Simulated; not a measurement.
# MgSe: a jump into a vacancy on the Se sites, part 2 of 3

This session takes MgSe and sets out to estimate the barrier for vacancy migration on the Se sites.

DFT PBEsol, scalar-relativistic, plane waves, PAW. The steps go on from the part before.

## 4. The atom set half-way, relaxed in that symmetry

input.yaml, as its differences from that of step 3:

```diff
@@ -18,3 +18,3 @@
     - { symbol: Se, position: [0.5220292093, 0.1446374574, 0.1666666667] }
-    - { symbol: Se, position: [0.0220292093, 0.6446374574, 0.1666666667] }
+    - { symbol: Se, position: [0.0636958759, 0.9363041241, 0.25] }
     - { symbol: Se, position: [0.5220292093, 0.1446374574, 0.6666666667] }
@@ -34,2 +34,6 @@
   eigenvalues: true
+  write_density: true
+  write_potential: true
+  elf: true
+  volumetric_format: npy
 relax:
@@ -37,2 +41,3 @@
   f_tol: 0.02
-  max_steps: 50
+  max_steps: 60
+  escape_saddle: false
```

The run is started by

```sh
> dft run input.yaml --threads 4 --pin off --max-ram 9216MiB --backend cpu --events-out ev --progress --plain --runs-dir out
```

Log:

```text
Warning: output.stress: scf.convergence.dr2_threshold = 1e-7 eV (the SCF's general default) is looser than the 1.5e-9 eV advised for a printed stress (1e-10 eV for each atom of the cell: 15). What an SCF threshold leaves in a stress goes as its square root, and in the free energy as the threshold itself, and one threshold admits the most on a small cell: of the crystals measured, under no hybrid functional and no lock of the moments, on runs that ended without the residual-converged pass, on stresses that held no estimate of that error, the worst erred by over 100 MPa in a component at 1e-7 eV an atom and by under 5 at 1e-10. Every solve of this run answers to scf.convergence.dr2_threshold, and the tensor of one is reported: a single SCF on the reported geometry and on this run's grids (its basis.xc_grid and basis.ecutrho_ratio typed), with scf.convergence.dr2_threshold at 1.5e-9 eV or tighter, prints it and tightens no other solve. Else set scf.convergence.dr2_threshold to 1.5e-9 eV or tighter. The threshold is an SCF's pass mark: one that does not reach it within its budget of iterations ends unconverged, or closes short of it on a stop that the run arms, and scf.convergence.dr2_threshold's page says what that costs each kind of run
Warning: RAYON_NUM_THREADS=4 ignored (pool sized by the plan → 4); use --threads N
Engine: dft, aarch64-unknown-linux-gnu
[... 4 set-up lines as earlier in the session ...]
  exchange = pbesol_x
  correlation = pbesol_c
Crystal: 15 atoms, lattice volume = 418.464 Å³
Basis set: ecut = 420 eV, 8185 PW (Γ), exchange–correlation on 108×108×120 points (8 copies of the dense FFT grid, shifted against one another)
Bands: 114, of which v1, the nominal top of the filled ones, is band 95 counted from 1 (94 counted from 0)
Symmetry: 1 space group operations
Space group: P1 (ITA 1), of the structure as read, at distance tolerance 7.5e-5 Å
k-points: 36 of 64 (time reversal used)
Non-local potential: Mg, projectors of the file, l = 0: 3, l = 1: 2, l = 2: 1
Non-local potential: Se, projectors of the file, l = 0: 2, l = 1: 2, l = 2: 3, l = 3: 1
PAW form: soft (Blöchl's): semilocal exchange-correlation on the pseudo side does not see the compensation charge
PAW frozen core: Mg, regenerated for the run's functional, and the local potential with it (the file was generated under x = pbe(κ = 0.804, μ = 0.2195149727645171), c = pbe(β = 0.06672455060314922))
PAW frozen core: Se, regenerated for the run's functional, and the local potential with it (the file was generated under x = pbe(κ = 0.804, μ = 0.2195149727645171), c = pbe(β = 0.06672455060314922))
PAW one-centre angular grid: Mg, 110 points (default); XC on 64 Gauss nodes
PAW one-centre angular grid: Se, 590 points (default); XC on 64 Gauss nodes
Initial density: superposition of atomic densities (neutral atoms scaled as one to the charged cell's electrons: chi_scale 0, normalization atom), corrected by the library's trained network
Initial wavefunctions: pseudopotential atomic-orbital guess
Functional: x = pbesol(κ = 0.804, μ = 0.12345679012345678), c = pbesol(β = 0.046)
SCF iter   1: F=—  HF=-53280.422462 eV  |F-HF|=—  |Δ(HF+E_count)|=         —  Δρ=2.92e-2  dr2=7.05e0  ethr=1.77e-3  ⟨swp⟩=6.0  Hψ=15346  notcnv=0  defer=206
preconditioner: auto → Resta (q_TF=auto, 2.392 Å⁻¹)  ε∞=3.1  [insulator: Δε(μ)=1.143 eV  Ē_g=9.431 eV  σ=0.050 eV  W_gap=1.00  n_scr=94 (ndim 8)  ℏωp=13.6 eV  f_vac=0.101  D(μ)=0.00/eV (n_scr^D=0)  ε∞_Penn≈3.1]
SCF iter   2: F=—  HF=-53278.226660 eV  |F-HF|=—  |Δ(HF+E_count)|=    2.20e0  Δρ=1.47e-2  dr2=1.76e0  ethr=1.77e-3  ⟨swp⟩=3.0  Hψ=5917  notcnv=0  defer=492
SCF iter   3: F=—  HF=-53277.510170 eV  |F-HF|=—  |Δ(HF+E_count)|=   7.16e-1  Δρ=3.63e-3  dr2=1.20e-1  ethr=9.26e-4  ⟨swp⟩=4.2  Hψ=7273  notcnv=0  defer=494
SCF iter   4: F=—  HF=-53277.470937 eV  |F-HF|=—  |Δ(HF+E_count)|=   3.92e-2  Δρ=1.27e-3  dr2=1.48e-2  ethr=6.33e-5  ⟨swp⟩=2.2  Hψ=7948  notcnv=0  defer=500
SCF iter   5: F=—  HF=-53277.470097 eV  |F-HF|=—  |Δ(HF+E_count)|=   8.40e-4  Δρ=5.25e-4  dr2=2.46e-3  ethr=7.82e-6  ⟨swp⟩=2.0  Hψ=6775  notcnv=0  defer=500
SCF iter   6: F=—  HF=-53277.470401 eV  |F-HF|=—  |Δ(HF+E_count)|=   3.04e-4  Δρ=1.96e-4  dr2=2.94e-4  ethr=1.30e-6  ⟨swp⟩=2.0  Hψ=6808  notcnv=0  defer=500
SCF iter   7: F=—  HF=-53277.470390 eV  |F-HF|=—  |Δ(HF+E_count)|=   1.14e-5  Δρ=6.27e-5  dr2=2.82e-5  ethr=1.55e-7  ⟨swp⟩=2.1  Hψ=6791  notcnv=0  defer=498
SCF iter   8: F=-53277.470396 eV  HF=-53277.470394 eV  |F-HF|=1.93e-6  |Δ(HF+E_count)|=   4.45e-6  Δρ=2.10e-5  dr2=2.29e-6  ethr=5.26e-9  ⟨swp⟩=18.5  Hψ=46365  notcnv=0
SCF 1 converged in 8 iterations: F = -53277.470396 eV  dr2 = 2.29e-6
relax step   1: F+E_penalty+E_count = -53277.47039588 eV  Δ(F+E_penalty+E_count) = +0.000e0 eV  max|allowed force component| = 3.095e1 eV/Å  Δτ_max = 0.0000 Å  (8 SCF iters, dr2 threshold 1.00e-5 eV, accepted)
Initial density: handed on by an earlier stage of this run
Initial wavefunctions: those handed on with the density
iter 1 solved again at ethr=2.36e-4 eV; its pass at ethr=3.10e-3 eV (dr2=4.48e-1 eV) is discarded
SCF iter   1: F=—  HF=-53287.341355 eV  |F-HF|=—  |Δ(HF+E_count)|=         —  Δρ=1.15e-2  dr2=4.50e-1  ethr=2.36e-4  ⟨swp⟩=1.1  Hψ=15099  notcnv=0  defer=495
preconditioner: auto → Resta (q_TF=auto, 2.392 Å⁻¹)  ε∞=3.3  [insulator: Δε(μ)=0.386 eV  Ē_g=9.014 eV  σ=0.050 eV  W_gap=1.00  n_scr=94 (ndim 8)  ℏωp=13.6 eV  f_vac=0.183  D(μ)=0.00/eV (n_scr^D=0)  ε∞_Penn≈3.3]
SCF iter   2: F=—  HF=-53287.244622 eV  |F-HF|=—  |Δ(HF+E_count)|=   9.67e-2  Δρ=5.44e-3  dr2=8.04e-2  ethr=2.36e-4  ⟨swp⟩=2.0  Hψ=6930  notcnv=0  defer=495
SCF iter   3: F=—  HF=-53287.235987 eV  |F-HF|=—  |Δ(HF+E_count)|=   8.64e-3  Δρ=1.16e-3  dr2=5.87e-3  ethr=4.23e-5  ⟨swp⟩=2.0  Hψ=7625  notcnv=0  defer=494
SCF iter   4: F=—  HF=-53287.234708 eV  |F-HF|=—  |Δ(HF+E_count)|=   1.28e-3  Δρ=3.20e-4  dr2=5.11e-4  ethr=3.09e-6  ⟨swp⟩=2.0  Hψ=6994  notcnv=0  defer=494
SCF iter   5: F=—  HF=-53287.234891 eV  |F-HF|=—  |Δ(HF+E_count)|=   1.83e-4  Δρ=8.67e-5  dr2=5.43e-5  ethr=2.69e-7  ⟨swp⟩=2.0  Hψ=6814  notcnv=0  defer=494
SCF iter   6: F=-53287.234922 eV  HF=-53287.234920 eV  |F-HF|=2.31e-6  |Δ(HF+E_count)|=   2.87e-5  Δρ=2.17e-5  dr2=4.77e-6  ethr=2.86e-8  ⟨swp⟩=16.1  Hψ=39039  notcnv=0
SCF 2 converged in 6 iterations: F = -53287.234922 eV  dr2 = 4.77e-6
relax step   2: F+E_penalty+E_count = -53287.23492239 eV  Δ(F+E_penalty+E_count) = -9.765e0 eV  max|allowed force component| = 9.489e0 eV/Å  Δτ_max = 0.1964 Å  (6 SCF iters, dr2 threshold 1.00e-4 eV, accepted)
iter 1 solved again at ethr=2.94e-4 eV; its pass at ethr=3.10e-3 eV (dr2=5.58e-1 eV) is discarded
SCF iter   1: F=—  HF=-53290.173294 eV  |F-HF|=—  |Δ(HF+E_count)|=         —  Δρ=1.37e-2  dr2=5.60e-1  ethr=2.94e-4  ⟨swp⟩=1.0  Hψ=14417  notcnv=0  defer=338
preconditioner: auto → Resta (q_TF=auto, 2.392 Å⁻¹)  ε∞=3.2  [insulator: Δε(μ)=0.617 eV  Ē_g=9.093 eV  σ=0.050 eV  W_gap=1.00  n_scr=94 (ndim 8)  ℏωp=13.6 eV  f_vac=0.187  D(μ)=0.00/eV (n_scr^D=0)  ε∞_Penn≈3.2]
SCF iter   2: F=—  HF=-53290.042696 eV  |F-HF|=—  |Δ(HF+E_count)|=   1.31e-1  Δρ=6.68e-3  dr2=1.08e-1  ethr=2.94e-4  ⟨swp⟩=2.1  Hψ=5136  notcnv=0  defer=338
SCF iter   3: F=—  HF=-53290.023117 eV  |F-HF|=—  |Δ(HF+E_count)|=   1.96e-2  Δρ=1.02e-3  dr2=4.61e-3  ethr=5.67e-5  ⟨swp⟩=2.0  Hψ=7007  notcnv=0  defer=346
SCF iter   4: F=—  HF=-53290.022720 eV  |F-HF|=—  |Δ(HF+E_count)|=   3.96e-4  Δρ=3.25e-4  dr2=6.09e-4  ethr=2.43e-6  ⟨swp⟩=2.0  Hψ=6516  notcnv=0  defer=493
SCF iter   5: F=—  HF=-53290.022961 eV  |F-HF|=—  |Δ(HF+E_count)|=   2.40e-4  Δρ=9.71e-5  dr2=8.66e-5  ethr=3.20e-7  ⟨swp⟩=2.0  Hψ=6815  notcnv=0  defer=493
SCF iter   6: F=-53290.023004 eV  HF=-53290.023000 eV  |F-HF|=3.61e-6  |Δ(HF+E_count)|=   3.95e-5  Δρ=2.65e-5  dr2=7.72e-6  ethr=4.56e-8  ⟨swp⟩=15.7  Hψ=39658  notcnv=0
SCF 3 converged in 6 iterations: F = -53290.023004 eV  dr2 = 7.72e-6
relax step   3: F+E_penalty+E_count = -53290.02300371 eV  Δ(F+E_penalty+E_count) = -2.788e0 eV  max|allowed force component| = 2.422e0 eV/Å  Δτ_max = 0.1912 Å  (6 SCF iters, dr2 threshold 1.00e-4 eV, accepted)
[... from here on, the SCF cycles and remarks between the steps are left out ...]
relax step   4: F+E_penalty+E_count = -53290.77230872 eV  Δ(F+E_penalty+E_count) = -7.493e-1 eV  max|allowed force component| = 1.129e0 eV/Å  Δτ_max = 0.1947 Å  (5 SCF iters, dr2 threshold 1.00e-4 eV, accepted)
relax step   5: F+E_penalty+E_count = -53291.16460105 eV  Δ(F+E_penalty+E_count) = -3.923e-1 eV  max|allowed force component| = 3.539e-1 eV/Å  Δτ_max = 0.1948 Å  (5 SCF iters, dr2 threshold 8.30e-5 eV, accepted)
relax step   6: F+E_penalty+E_count = -53291.38339719 eV  Δ(F+E_penalty+E_count) = -2.188e-1 eV  max|allowed force component| = 1.711e-1 eV/Å  Δτ_max = 0.1975 Å  (7 SCF iters, dr2 threshold 1.23e-5 eV, accepted)
relax step   7: F+E_penalty+E_count = -53291.49318034 eV  Δ(F+E_penalty+E_count) = -1.098e-1 eV  max|allowed force component| = 2.232e-1 eV/Å  Δτ_max = 0.2000 Å  (7 SCF iters, dr2 threshold 2.88e-6 eV, accepted)
relax step   8: F+E_penalty+E_count = -53291.60424582 eV  Δ(F+E_penalty+E_count) = -1.111e-1 eV  max|allowed force component| = 3.367e-1 eV/Å  Δτ_max = 0.1955 Å  (6 SCF iters, dr2 threshold 1.17e-5 eV, accepted)
relax step   9: F+E_penalty+E_count = -53291.74422402 eV  Δ(F+E_penalty+E_count) = -1.400e-1 eV  max|allowed force component| = 4.553e-1 eV/Å  Δτ_max = 0.1951 Å  (6 SCF iters, dr2 threshold 1.00e-4 eV, accepted)
relax step  10: F+E_penalty+E_count = -53291.91923904 eV  Δ(F+E_penalty+E_count) = -1.750e-1 eV  max|allowed force component| = 4.722e-1 eV/Å  Δτ_max = 0.1950 Å  (6 SCF iters, dr2 threshold 1.00e-4 eV, accepted)
relax step  11: F+E_penalty+E_count = -53292.03045268 eV  Δ(F+E_penalty+E_count) = -1.112e-1 eV  max|allowed force component| = 3.870e-1 eV/Å  Δτ_max = 0.1949 Å  (5 SCF iters, dr2 threshold 1.00e-4 eV, accepted)
relax step  12: F+E_penalty+E_count = -53292.09904920 eV  Δ(F+E_penalty+E_count) = -6.860e-2 eV  max|allowed force component| = 1.338e-1 eV/Å  Δτ_max = 0.2000 Å  (6 SCF iters, dr2 threshold 1.00e-4 eV, accepted)
relax step  13: F+E_penalty+E_count = -53292.12932243 eV  Δ(F+E_penalty+E_count) = -3.027e-2 eV  max|allowed force component| = 3.608e-2 eV/Å  Δτ_max = 0.1897 Å  (7 SCF iters, dr2 threshold 2.14e-6 eV, accepted)
relax step  14: F+E_penalty+E_count = -53292.13241757 eV  Δ(F+E_penalty+E_count) = -3.095e-3 eV  max|allowed force component| = 1.219e-1 eV/Å  Δτ_max = 0.1587 Å  (9 SCF iters, accepted)
relax step  15: F+E_penalty+E_count = -53292.13552972 eV  Δ(F+E_penalty+E_count) = -3.112e-3 eV  max|allowed force component| = 4.840e-2 eV/Å  Δτ_max = 0.0409 Å  (6 SCF iters, dr2 threshold 1.08e-6 eV, accepted)
relax step  16: F+E_penalty+E_count = -53292.13821200 eV  Δ(F+E_penalty+E_count) = -2.682e-3 eV  max|allowed force component| = 7.667e-3 eV/Å  Δτ_max = 0.0410 Å  (7 SCF iters, accepted)
SCF iter   1: F=—  HF=-53292.138930 eV  |F-HF|=—  |Δ(HF+E_count)|=         —  Δρ=1.83e-3  dr2=4.94e-3  ethr=2.97e-5  ⟨swp⟩=3.0  Hψ=6467  notcnv=0  defer=460
preconditioner: auto → Resta (q_TF=auto, 2.392 Å⁻¹)  ε∞=3.1  [insulator: Δε(μ)=2.026 eV  Ē_g=9.370 eV  σ=0.050 eV  W_gap=1.00  n_scr=94 (ndim 8)  ℏωp=13.6 eV  f_vac=0.198  D(μ)=0.00/eV (n_scr^D=0)  ε∞_Penn≈3.1]
SCF iter   2: F=—  HF=-53292.138420 eV  |F-HF|=—  |Δ(HF+E_count)|=   5.10e-4  Δρ=9.51e-4  dr2=1.40e-3  ethr=2.60e-6  ⟨swp⟩=2.0  Hψ=5040  notcnv=0  defer=460
SCF iter   3: F=—  HF=-53292.138449 eV  |F-HF|=—  |Δ(HF+E_count)|=   2.92e-5  Δρ=7.01e-5  dr2=2.51e-5  ethr=7.37e-7  ⟨swp⟩=2.0  Hψ=6954  notcnv=0  defer=460
SCF iter   4: F=—  HF=-53292.138441 eV  |F-HF|=—  |Δ(HF+E_count)|=   7.97e-6  Δρ=2.07e-5  dr2=4.05e-6  ethr=1.32e-8  ⟨swp⟩=2.0  Hψ=6776  notcnv=0  defer=460
SCF iter   5: F=—  HF=-53292.138444 eV  |F-HF|=—  |Δ(HF+E_count)|=   2.40e-6  Δρ=8.44e-6  dr2=5.75e-7  ethr=2.13e-9  ⟨swp⟩=2.0  Hψ=6776  notcnv=0  defer=460
SCF iter   6: F=—  HF=-53292.138444 eV  |F-HF|=—  |Δ(HF+E_count)|=   5.22e-7  Δρ=3.71e-6  dr2=1.11e-7  ethr=5.26e-11  ⟨swp⟩=14.4  Hψ=35656  notcnv=0
SCF iter   7: F=-53292.138444 eV  HF=-53292.138444 eV  |F-HF|=5.37e-8  |Δ(HF+E_count)|=   3.25e-7  Δρ=1.04e-6  dr2=1.41e-8  ethr=5.26e-11  ⟨swp⟩=10.0  Hψ=27208  notcnv=0
SCF 17 converged in 7 iterations: F = -53292.138444 eV  dr2 = 1.41e-8
relax step  17: F+E_penalty+E_count = -53292.13844441 eV  Δ(F+E_penalty+E_count) = -2.324e-4 eV  max|allowed force component| = 6.271e-3 eV/Å  Δτ_max = 0.0223 Å  (7 SCF iters, accepted)
Step cancelled. What follows is not a result of the run: it is the report of the last solve that finished, which converged after 7 SCF iterations.
Free energy (F): -53292.138444 eV
Harris-Foulkes:  -53292.138444 eV  (|F-HF|=5.37e-8)
Internal energy: -53292.138444 eV  (E = F + TS)
E sigma→0 (E₀):  -53292.138444 eV
Fermi energy:    4.437994 eV
--- Per-component energies (eV) ---
  E_band       = -5896.553312
  E_kinetic    = 1429.950202
  E_local      = -35087.436167  (includes V_loc(G=0)·N_el)
  E_nonlocal   = -3385.950507
  E_hartree    = 15402.220482
  E_xc         = -941.848909
  E_vxc        = -970.128133  (∫ρ·V_xc dr)
  E_paw        = -15323.404697  (= ΣΔE_a)
  E_vpaw       = 1312.578729  (= ΣTr[D̂ρ^β])
  E_aug_tail   = -0.004195  (compensation charges beyond the density's cutoff)
  E_ewald      = -15393.194704
  E_core_change = 7.530051  (= ΣΔE_core)
  E_smearing   = -0.000000  (= −TS)
  E_closure    = 0.000000  (closes the sum)
  E_deformation_potential = 20.431440  (in the stress; not in F)
  Σ components = -53292.138444   (vs F -53292.138444, Δ=0.00e0)
--- Forces (eV/Å), atoms counted from 1 ---
  atom   1  Mg     0.00090622     0.00025244     0.00363139
  atom   2  Mg     0.00306140    -0.00252269    -0.00216418
  atom   3  Mg    -0.00357043     0.00225029     0.00254395
  atom   4  Mg     0.00029375    -0.00316627    -0.00335198
  atom   5  Mg    -0.00256482    -0.00479738    -0.00524110
  atom   6  Mg    -0.00060771    -0.00153063    -0.00096276
  atom   7  Mg     0.00148128     0.00065413     0.00042614
  atom   8  Mg     0.00054137     0.00129161     0.00346960
  atom   9  Se    -0.00231213     0.00444613     0.00627301
  atom  10  Se     0.00140678    -0.00058907    -0.00201442
  atom  11  Se     0.00128387     0.00237658     0.00120516
  atom  12  Se     0.00183639     0.00288524    -0.00063430
  atom  13  Se     0.00328799    -0.00062470    -0.00469970
  atom  14  Se    -0.00425358    -0.00140386     0.00065377
  atom  15  Se    -0.00077849     0.00044398     0.00088925
  max |Σ_I F_I| component: 3.42e-5 eV/Å
--- Stress (GPa, compression-positive) ---
        2.507993       0.030397      -0.063894
        0.030396       2.313574       0.055883
       -0.063894       0.055884       1.348924
  P = ⅓ Tr σ = 2.0568 GPa (20.568 kbar)
--- Band table (eV; the first three rows and the last of 36) ---
  k-point 0: bands = ["-70.9558", "-70.9147", "-70.8503", "-70.5393", "-70.4694", "-70.2575", "-70.1963", "-70.1050", "-42.3559", "-42.3518", "-42.3471", "-42.3386", "-42.3358", "-42.1918", "-42.1857", "-42.1742", "-42.1676", "-42.1658", "-42.1198", "-42.1159", "-42.1098", "-42.1087", "-42.1027", "-42.0948", "-42.0924", "-42.0897", "-42.0874", "-42.0827", "-42.0823", "-42.0816", "-42.0775", "-42.0660", "-42.0625", "-41.9707", "-41.9670", "-41.9570", "-41.9493", "-41.9453", "-41.8737", "-41.8681", "-41.8675", "-41.8563", "-41.8515", "-37.9730", "-37.9313", "-37.8686", "-37.8680", "-37.8580", "-37.8285", "-37.8160", "-37.7620", "-37.7522", "-37.5445", "-37.4603", "-37.4487", "-37.4165", "-37.4157", "-37.4086", "-37.2142", "-37.2031", "-37.1909", "-37.1484", "-37.1425", "-37.1331", "-37.0592", "-37.0486", "-37.0434", "-8.1347", "-7.7050", "-7.6263", "-7.5683", "-7.5167", "-7.3920", "-7.3496", "0.0137", "0.2716", "0.4918", "0.7498", "0.8537", "0.8636", "1.2645", "1.8282", "2.4314", "2.4600", "2.6085", "2.6489", "2.7110", "2.7309", "2.8109", "2.8270", "2.8627", "3.0911", "3.3381", "3.3869", "3.4247", "5.4513", "6.3746", "7.3396", "7.5735", "7.8285", "7.8618", "8.0223", "8.1306", "8.4152", "8.8948", "8.9373", "9.3339", "9.4360", "9.9205", "10.1929", "10.4969", "10.6710", "10.6969", "10.9680"]
  k-point 1: bands = ["-70.9558", "-70.9147", "-70.8503", "-70.5393", "-70.4694", "-70.2575", "-70.1963", "-70.1050", "-42.3559", "-42.3518", "-42.3471", "-42.3386", "-42.3358", "-42.1918", "-42.1857", "-42.1742", "-42.1676", "-42.1658", "-42.1198", "-42.1159", "-42.1098", "-42.1087", "-42.1027", "-42.0948", "-42.0924", "-42.0897", "-42.0874", "-42.0827", "-42.0823", "-42.0816", "-42.0775", "-42.0660", "-42.0625", "-41.9707", "-41.9670", "-41.9570", "-41.9493", "-41.9453", "-41.8737", "-41.8681", "-41.8675", "-41.8563", "-41.8515", "-37.9730", "-37.9313", "-37.8686", "-37.8680", "-37.8580", "-37.8285", "-37.8160", "-37.7620", "-37.7522", "-37.5445", "-37.4603", "-37.4487", "-37.4165", "-37.4157", "-37.4086", "-37.2142", "-37.2031", "-37.1909", "-37.1484", "-37.1425", "-37.1331", "-37.0592", "-37.0486", "-37.0434", "-8.0799", "-7.7770", "-7.6085", "-7.5686", "-7.5184", "-7.4018", "-7.3533", "0.1310", "0.4194", "0.6013", "0.7987", "0.9474", "1.0230", "1.3442", "1.6618", "2.2526", "2.2896", "2.3413", "2.4362", "2.5715", "2.6844", "2.7977", "2.8283", "2.8661", "2.9506", "3.0736", "3.3747", "3.3852", "5.9261", "6.7248", "7.6397", "7.8821", "7.9833", "8.1225", "8.2505", "8.3035", "8.5403", "8.9490", "9.0264", "9.4347", "9.6670", "9.8460", "10.1491", "10.2798", "10.5765", "10.6607", "10.7620"]
  k-point 2: bands = ["-70.9558", "-70.9147", "-70.8503", "-70.5393", "-70.4694", "-70.2575", "-70.1963", "-70.1050", "-42.3559", "-42.3518", "-42.3471", "-42.3386", "-42.3358", "-42.1918", "-42.1857", "-42.1742", "-42.1676", "-42.1658", "-42.1198", "-42.1159", "-42.1098", "-42.1087", "-42.1027", "-42.0948", "-42.0924", "-42.0897", "-42.0874", "-42.0827", "-42.0823", "-42.0816", "-42.0775", "-42.0660", "-42.0625", "-41.9707", "-41.9670", "-41.9570", "-41.9493", "-41.9453", "-41.8737", "-41.8681", "-41.8675", "-41.8563", "-41.8515", "-37.9730", "-37.9313", "-37.8686", "-37.8680", "-37.8580", "-37.8285", "-37.8160", "-37.7620", "-37.7522", "-37.5445", "-37.4603", "-37.4487", "-37.4165", "-37.4157", "-37.4086", "-37.2142", "-37.2031", "-37.1909", "-37.1484", "-37.1425", "-37.1331", "-37.0592", "-37.0486", "-37.0434", "-7.9541", "-7.9198", "-7.5899", "-7.5638", "-7.5199", "-7.4179", "-7.3569", "0.3175", "0.5679", "0.6946", "0.7487", "1.1025", "1.4627", "1.5720", "1.6328", "1.8437", "1.9480", "2.0004", "2.0843", "2.1466", "2.6060", "2.7889", "2.8553", "2.9507", "2.9786", "3.0294", "3.3500", "3.3580", "6.5472", "7.0713", "7.2824", "8.0147", "8.2968", "8.4082", "8.5183", "8.7396", "8.8347", "9.0998", "9.3646", "9.5117", "9.6425", "9.8331", "9.9881", "10.3285", "10.5023", "10.6767", "10.7375"]
  k-point 35: bands = ["-70.9558", "-70.9147", "-70.8503", "-70.5393", "-70.4694", "-70.2575", "-70.1963", "-70.1050", "-42.3559", "-42.3518", "-42.3471", "-42.3386", "-42.3358", "-42.1918", "-42.1857", "-42.1742", "-42.1676", "-42.1658", "-42.1198", "-42.1159", "-42.1098", "-42.1087", "-42.1027", "-42.0948", "-42.0924", "-42.0897", "-42.0874", "-42.0827", "-42.0823", "-42.0816", "-42.0775", "-42.0660", "-42.0625", "-41.9707", "-41.9670", "-41.9570", "-41.9493", "-41.9453", "-41.8737", "-41.8681", "-41.8675", "-41.8563", "-41.8515", "-37.9730", "-37.9313", "-37.8686", "-37.8680", "-37.8580", "-37.8285", "-37.8160", "-37.7620", "-37.7522", "-37.5445", "-37.4603", "-37.4487", "-37.4165", "-37.4157", "-37.4086", "-37.2142", "-37.2031", "-37.1909", "-37.1484", "-37.1425", "-37.1331", "-37.0592", "-37.0486", "-37.0434", "-7.8536", "-7.7826", "-7.7088", "-7.6537", "-7.5662", "-7.4474", "-7.3468", "0.6685", "0.8926", "1.0384", "1.0792", "1.1466", "1.1550", "1.2986", "1.4191", "1.7636", "1.9241", "2.1430", "2.3047", "2.3372", "2.4716", "2.5095", "2.6176", "2.6643", "2.7607", "2.8547", "3.0394", "3.1234", "7.0387", "7.3437", "7.6070", "7.9573", "8.1974", "8.2834", "8.5733", "8.6399", "8.7843", "9.3057", "9.3265", "9.6840", "9.7477", "9.9229", "9.9539", "10.0992", "10.3759", "10.6292", "10.8128"]
End of that report.
Error: SIGTERM received: cancelled by the caller after 17 completed ionic steps
```

It took 18 min on 4 threads of Arm Neoverse V1, shared host.

Time ran out before the run ended; nothing from it is used below.

(Part 2 of 3 ends here.)
